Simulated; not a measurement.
# Ca: single points about a listed cell, part 2 of 2

How do energy, forces, pressure and gap of Ca change under random distortions, further strains and shifts, swapped elements, other functionals? Each case is one self-consistent run.

DFT PBEsol, scalar-relativistic, plane waves, PAW.

## (7) Functional and cell changed: r2SCAN

The COD cell was measured well above room temperature, so it is larger than a cold one.

What differs from the listed cell: strain xx, yy, zz, yz, xz, xy = +4.6, +4.6, +4.6, +0.0, +0.0, +0.0 %.

input.yaml

```yaml
crystal:
  lattice:
    - [-2.3439136, 2.3439136, 2.3439136]
    - [2.3439136, -2.3439136, 2.3439136]
    - [2.3439136, 2.3439136, -2.3439136]
  atoms:
    - { symbol: Ca, position: [0.0, 0.0, 0.0] }
basis:
  ecutwfc: 500
kpoints:
  mp_grid: { grid: [14, 14, 14] }
hamiltonian:
  xc: r2scan
scf:
  occupations: { method: gaussian, width: 0.1 }
output:
  forces: true
  stress: true
  eigenvalues: true
  populations: true
```

Launch:

```console
> dft run input.yaml --threads 1 --pin off --max-ram 1331MiB --backend cpu --events-out ev --progress --plain --runs-dir out
```

Log (excerpt; [...] marks lines left out):

```text
Warning: RAYON_NUM_THREADS=1 ignored (pool sized by the plan → 1); use --threads N
[...]
Pseudopotentials: kind: paw
Pseudopotential: Ca, paw, valence charge 10, recommended cutoff 500 eV (meta_gga), Ca.paw
Functional definition: r2SCAN
[...]
Crystal: 1 atoms, lattice volume = 51.509 Å³
Basis set: ecut = 500 eV, 1289 PW (Γ), exchange–correlation on 120×120×120 points (64 copies of the dense FFT grid, shifted against one another)
Bands: 9, of which v1, the nominal top of the filled ones, is band 5 counted from 1 (4 counted from 0)
Symmetry: 48 space group operations
Space group: Im-3m (ITA 229), of the structure as read, at distance tolerance 3.7e-5 Å
k-points: 104 of 2744
[...]
SCF iter   1: F=—  HF=-1821.588834 eV  |F-HF|=—  |Δ(HF+E_count)|=         —  Δρ=4.46e-3  dr2=1.30e-2  dr2_τ=9.26e-4  ethr=1.77e-3  ⟨swp⟩=5.7  Hψ=7588  notcnv=0
[...]
SCF iter   6: F=-1821.593900 eV  HF=-1821.593900 eV  |F-HF|=4.02e-9  |Δ(HF+E_count)|=   1.93e-7  Δρ=2.99e-6  dr2=4.08e-9  dr2_τ=3.78e-10  ethr=1.00e-9  ⟨swp⟩=5.1  Hψ=4920  notcnv=0
[...]
SCF converged after 6 iterations
Free energy (F): -1821.593900 eV
[...]
E sigma→0 (E₀):  -1821.590236 eV
Entropy (-TS):   -0.007327 eV (-7.327 meV/atom)
Fermi energy:    3.733653 eV
[...]
--- Forces (eV/Å), atoms counted from 1 ---
  atom   1  Ca     0.00000000    -0.00000000     0.00000000
[...]
--- Stress (GPa, compression-positive) ---
       -2.327981      -0.000000      -0.000000
        0.000000      -2.327981      -0.000000
        0.000000      -0.000000      -2.327981
  P = ⅓ Tr σ = -2.3280 GPa (-23.280 kbar)
--- Band table (eV; the first three rows and the last of 104) ---
  k-point 0: bands = ["-40.6025", "-20.6370", "-20.6370", "-20.6370", "-0.2175", "6.1011", "6.1011", "6.1011", "6.9989"]
[...]
--- Löwdin populations: 1 site ---
  site symbol       q [e]
     0     Ca      9.4438
  spilling = 0.055624 (of n_electrons = 10.000000)
```

Wall time 16 s (1 thread of an x86-64 CPU, shared host); peak memory 0.46 GiB.

Site by site:

```
atom  Löwdin electrons
 Ca1              9.44
```

The Löwdin counts miss 0.56 of the 10 electrons, which the atomic orbitals do not span, so they are no charges.

## (8) Substitution of an element, cell strained: Ca → Sr, first probe

What differs from the listed cell: Sr takes all sites of Ca, and lengths are scaled by 1.065 as a first guess of the size; strain xx, yy, zz, yz, xz, xy = +1.6, +1.6, +1.6, +0.0, +0.0, +0.0 %.

input.yaml

```yaml
crystal:
  lattice:
    - [-2.4243733564, 2.4243733564, 2.4243733564]
    - [2.4243733564, -2.4243733564, 2.4243733564]
    - [2.4243733564, 2.4243733564, -2.4243733564]
  atoms:
    - { symbol: Sr, position: [0.0, 0.0, 0.0] }
basis:
  ecutwfc: 420
kpoints:
  mp_grid: { grid: [6, 6, 6] }
hamiltonian:
  xc: pbesol
scf:
  occupations: { method: gaussian, width: 0.1 }
output:
  forces: true
  stress: true
  eigenvalues: true
```

Launch:

```console
> dft run input.yaml --threads 1 --pin off --max-ram 1331MiB --backend cpu --events-out ev --progress --plain --runs-dir out
```

Log (excerpt; [...] marks lines left out):

```text
Warning: RAYON_NUM_THREADS=1 ignored (pool sized by the plan → 1); use --threads N
[...]
[... 1 set-up line as earlier in the session ...]
Pseudopotential: Sr, paw, valence charge 10, recommended cutoff 420 eV (normal), Sr.paw
[... 1 set-up line as earlier in the session ...]
[...]
Crystal: 1 atoms, lattice volume = 56.998 Å³
Basis set: ecut = 420 eV, 1061 PW (Γ), exchange–correlation on 60×60×60 points (8 copies of the dense FFT grid, shifted against one another)
Bands: 9, of which v1, the nominal top of the filled ones, is band 5 counted from 1 (4 counted from 0)
[... 1 set-up line as earlier in the session ...]
Space group: Im-3m (ITA 229), of the structure as read, at distance tolerance 3.8e-5 Å
k-points: 16 of 216
[...]
SCF iter   1: F=—  HF=-3492.183367 eV  |F-HF|=—  |Δ(HF+E_count)|=         —  Δρ=1.33e-3  dr2=5.10e-4  ethr=1.77e-3  ⟨swp⟩=6.6  Hψ=1241  notcnv=0
[...]
SCF iter   6: F=-3492.184083 eV  HF=-3492.184083 eV  |F-HF|=7.19e-11  |Δ(HF+E_count)|=   3.43e-9  Δρ=9.59e-7  dr2=8.76e-10  ethr=1.90e-10  ⟨swp⟩=3.7  Hψ=683  notcnv=0
[...]
SCF converged after 6 iterations
Free energy (F): -3492.184083 eV
[...]
E sigma→0 (E₀):  -3492.179947 eV
Entropy (-TS):   -0.008271 eV (-8.271 meV/atom)
Fermi energy:    4.777683 eV
[...]
--- Forces (eV/Å), atoms counted from 1 ---
  atom   1  Sr     0.00000000    -0.00000000    -0.00000000
[...]
--- Stress (GPa, compression-positive) ---
       -1.241625      -0.000000      -0.000000
        0.000000      -1.241625       0.000000
        0.000000       0.000000      -1.241625
  P = ⅓ Tr σ = -1.2416 GPa (-12.416 kbar)
--- Band table (eV; the first three rows and the last of 16) ---
  k-point 0: bands = ["-31.8444", "-13.7489", "-13.7489", "-13.7489", "1.1471", "7.0695", "7.0695", "7.0695", "8.3639"]
[...]
```

It took 1.9 s on 1 thread of an x86-64 CPU, shared host; peak memory 0.29 GiB.

## (9) One element swapped, cell strained: Ca → Sr

Edit input.yaml of step 8 so:

```diff
@@ -10,3 +10,3 @@
 kpoints:
-  mp_grid: { grid: [6, 6, 6] }
+  mp_grid: { grid: [12, 12, 12] }
 hamiltonian:
```

Launch:

```console
> dft run input.yaml --threads 1 --pin off --max-ram 1331MiB --backend cpu --events-out ev --progress --plain --runs-dir out
```

Log (excerpt; [...] marks lines left out):

```text
Warning: RAYON_NUM_THREADS=1 ignored (pool sized by the plan → 1); use --threads N
[...]
[... 3 set-up lines as earlier in the session ...]
[...]
Crystal: 1 atoms, lattice volume = 56.998 Å³
Basis set: ecut = 420 eV, 1061 PW (Γ), exchange–correlation on 60×60×60 points (8 copies of the dense FFT grid, shifted against one another)
Bands: 9, of which v1, the nominal top of the filled ones, is band 5 counted from 1 (4 counted from 0)
[... 2 set-up lines as earlier in the session ...]
k-points: 72 of 1728
[...]
SCF iter   1: F=—  HF=-3492.188613 eV  |F-HF|=—  |Δ(HF+E_count)|=         —  Δρ=1.27e-3  dr2=4.08e-4  ethr=1.77e-3  ⟨swp⟩=6.7  Hψ=5623  notcnv=0
[...]
SCF iter   6: F=-3492.189233 eV  HF=-3492.189233 eV  |F-HF|=8.05e-11  |Δ(HF+E_count)|=   1.80e-9  Δρ=9.32e-7  dr2=2.29e-10  ethr=7.03e-11  ⟨swp⟩=3.1  Hψ=3136  notcnv=0
[...]
SCF converged after 6 iterations
Free energy (F): -3492.189233 eV
[...]
E sigma→0 (E₀):  -3492.185794 eV
Entropy (-TS):   -0.006877 eV (-6.877 meV/atom)
Fermi energy:    4.771725 eV
[...]
--- Forces (eV/Å), atoms counted from 1 ---
  atom   1  Sr     0.00000000    -0.00000000     0.00000000
[...]
--- Stress (GPa, compression-positive) ---
       -1.157144      -0.000000      -0.000000
       -0.000000      -1.157144      -0.000000
       -0.000000       0.000000      -1.157144
  P = ⅓ Tr σ = -1.1571 GPa (-11.571 kbar)
--- Band table (eV; the first three rows and the last of 72) ---
  k-point 0: bands = ["-31.8458", "-13.7502", "-13.7502", "-13.7502", "1.1460", "7.0670", "7.0670", "7.0670", "8.3649"]
[...]
```

Wall time 4.2 s (1 thread of an x86-64 CPU, shared host); peak memory 0.33 GiB.

## (10) A change within a subgroup

The change: strain xx, yy, zz, yz, xz, xy = -1.6, +4.4, +4.4, +0.0, +0.0, +0.0 %.

input.yaml

```yaml
crystal:
  lattice:
    - [-2.20472, 2.33912, 2.33912]
    - [2.20472, -2.33912, 2.33912]
    - [2.20472, 2.33912, -2.33912]
  atoms:
    - { symbol: Ca, position: [0.0, 0.0, 0.0] }
basis:
  ecutwfc: 420
kpoints:
  mp_grid: { grid: [12, 12, 12] }
hamiltonian:
  xc: pbesol
scf:
  occupations: { method: gaussian, width: 0.1 }
output:
  forces: true
  stress: true
  eigenvalues: true
```

Launch:

```console
> dft run input.yaml --threads 1 --pin off --max-ram 1331MiB --backend cpu --events-out ev --progress --plain --runs-dir out
```

Log (excerpt; [...] marks lines left out):

```text
Warning: RAYON_NUM_THREADS=1 ignored (pool sized by the plan → 1); use --threads N
[...]
[... 3 set-up lines as earlier in the session ...]
[...]
Crystal: 1 atoms, lattice volume = 48.252 Å³
Basis set: ecut = 420 eV, 951 PW (Γ), exchange–correlation on 54×54×54 points (8 copies of the dense FFT grid, shifted against one another)
Bands: 9, of which v1, the nominal top of the filled ones, is band 5 counted from 1 (4 counted from 0)
[... 1 set-up line as earlier in the session ...]
Space group: I4/mmm (ITA 139), of the structure as read, at distance tolerance 3.6e-5 Å
k-points: 163 of 1728
[...]
SCF iter   1: F=—  HF=-1793.656280 eV  |F-HF|=—  |Δ(HF+E_count)|=         —  Δρ=2.18e-3  dr2=2.63e-3  ethr=1.77e-3  ⟨swp⟩=5.7  Hψ=11861  notcnv=0
[...]
SCF iter   6: F=-1793.655308 eV  HF=-1793.655308 eV  |F-HF|=5.18e-10  |Δ(HF+E_count)|=   6.53e-9  Δρ=1.37e-6  dr2=6.17e-10  ethr=1.00e-9  ⟨swp⟩=4.6  Hψ=7274  notcnv=0
[...]
SCF converged after 6 iterations
Free energy (F): -1793.655308 eV
[...]
E sigma→0 (E₀):  -1793.650824 eV
Entropy (-TS):   -0.008969 eV (-8.969 meV/atom)
Fermi energy:    4.055062 eV
[...]
--- Forces (eV/Å), atoms counted from 1 ---
  atom   1  Ca     0.00000000     0.00000000     0.00000000
[...]
--- Stress (GPa, compression-positive) ---
       -2.291361      -0.000000       0.000000
       -0.000000      -2.335354      -0.000000
       -0.000000       0.000000      -2.335354
  P = ⅓ Tr σ = -2.3207 GPa (-23.207 kbar)
--- Band table (eV; the first three rows and the last of 163) ---
  k-point 0: bands = ["-38.1798", "-19.1845", "-19.1804", "-19.1804", "0.2179", "5.9817", "6.2241", "6.2241", "6.9006"]
[...]
```

Wall time 7.8 s (1 thread of an x86-64 CPU, shared host); peak memory 0.36 GiB.

## (11) All points side by side

The summary covers parts 1 to 2.

```
step                                             case  energy (meV/atom)  pressure (GPa)  largest force (eV/Å)  gap on the mesh (eV)
   2               a random distortion, cell strained               +0.0            -2.9                  0.00                  0.00
   3                       a change within a subgroup             -122.4             0.1                  0.00                  0.00
   5      one element swapped, cell strained: Ca → Ba                n/a            -1.0                  0.00                  0.00
   6  another functional, on a distorted cell: r2SCAN                n/a            -1.1                  0.00                  0.00
   7              functional and cell changed: r2SCAN                n/a            -2.3                  0.00                  0.00
   9      one element swapped, cell strained: Ca → Sr                n/a            -1.2                  0.00                  0.00
  10                       a change within a subgroup              -58.0            -2.3                  0.00                  0.00
```

Energies are counted from step 2, with the smearing taken to zero. Other atoms or functionals have another zero of energy (n/a). A gap of 0.00 means none on the mesh at this level.

What this shows: With one atom in the cell, moving it shifts the whole crystal, so no force arises from that. The distorted cells of the listed formula and level show no gap on the mesh.
